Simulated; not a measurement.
# SrAg2Sn2: relaxation and properties

The task, for SrAg2Sn2: find the equilibrium cell, see whether it has a gap, which orbitals make up the states near it and how charge is shared and compare with the cell as listed.

Computed with an electronic-structure code (DFT PBEsol, scalar-relativistic, plane waves, PAW, unless a step's input says otherwise).

## 1. The structure to begin with

The structure is tetragonal, space group I4/mmm (No. 139). The conventional cell has a = 4.670 Å, b = 4.670 Å, c = 11.730 Å, α = 90.00°, β = 90.00°, γ = 90.00°. Sr (site symmetry 4/mmm) is surrounded by 8 Sn at 3.59 Å and 8 Ag at 3.75 Å. Around Ag (site symmetry -4m2) lie 4 Sn at 2.80 Å. Sn (site symmetry 4mm) has 1 Sn at 2.79 Å and 4 Ag at 2.80 Å and 4 Sr at 3.59 Å in its first shell of neighbours.

As a file:

```cif
data_structure
_symmetry_space_group_name_H-M 'P 1'
_symmetry_Int_Tables_number 1
_cell_length_a 6.7307
_cell_length_b 6.7307
_cell_length_c 6.7307
_cell_angle_alpha 139.402
_cell_angle_beta 139.402
_cell_angle_gamma 58.762
_cell_volume 127.91
loop_
_atom_site_label
_atom_site_type_symbol
_atom_site_fract_x
_atom_site_fract_y
_atom_site_fract_z
_atom_site_occupancy
Sr1 Sr 0.00000 0.00000 0.00000 1
Ag1 Ag 0.75000 0.25000 0.50000 1
Ag2 Ag 0.25000 0.75000 0.50000 1
Sn1 Sn 0.38100 0.38100 0.00000 1
Sn2 Sn 0.61900 0.61900 0.00000 1
```

The structure comes from the Crystallography Open Database.

## 2. A first look at the start

File input.yaml:

```yaml
crystal:
  lattice:
    - [-2.335, 2.335, 5.865]
    - [2.335, -2.335, 5.865]
    - [2.335, 2.335, -5.865]
  atoms:
    - { symbol: Sr, position: [0.0, 0.0, 0.0] }
    - { symbol: Ag, position: [0.75, 0.25, 0.5] }
    - { symbol: Ag, position: [0.25, 0.75, 0.5] }
    - { symbol: Sn, position: [0.381, 0.381, 0.0] }
    - { symbol: Sn, position: [0.619, 0.619, 0.0] }
basis:
  ecutwfc: 420
kpoints:
  mp_grid: { grid: [6, 6, 6] }
hamiltonian:
  xc: pbesol
scf:
  occupations: { method: gaussian, width: 0.1 }
output:
  forces: true
  stress: true
  eigenvalues: true
```

Run with:

```console
$ dft run input.yaml --threads 1 --pin off --max-ram 2560MiB --backend cpu --events-out ev --progress --plain --runs-dir out
```

Output, cut to the lines that bear on the results:

```text
[...]
SCF converged after 7 iterations
Free energy (F): -30438.157371 eV
[...]
E sigma→0 (E₀):  -30438.153750 eV
Entropy (-TS):   -0.007242 eV (-1.448 meV/atom)
Fermi energy:    11.065664 eV
[...]
--- Forces (eV/Å), atoms counted from 1 ---
  atom   1  Sr    -0.00000000     0.00000000     0.00000000
  atom   2  Ag     0.00000000     0.00000000     0.00000000
  atom   3  Ag    -0.00000000     0.00000000     0.00000000
  atom   4  Sn     0.00000000     0.00000000    -0.32660884
  atom   5  Sn     0.00000000     0.00000000     0.32660884
[...]
--- Stress (GPa, compression-positive) ---
       -1.921799      -0.000000       0.000000
       -0.000000      -1.921799       0.000000
        0.000000       0.000000      -1.790050
  P = ⅓ Tr σ = -1.8779 GPa (-18.779 kbar)
--- Band table (eV; the first three rows and the last of 30) ---
[...]
```

Wall time 7.9 s (1 thread of Arm Neoverse V2, shared host); peak memory 0.44 GiB.

The probe gives pressure -1.9 GPa, largest force 0.33 eV/Å, gap on this mesh none (metal). The gap decides the next run's mesh: 12×12×12 points.

(Part 1 of 3 ends here.)
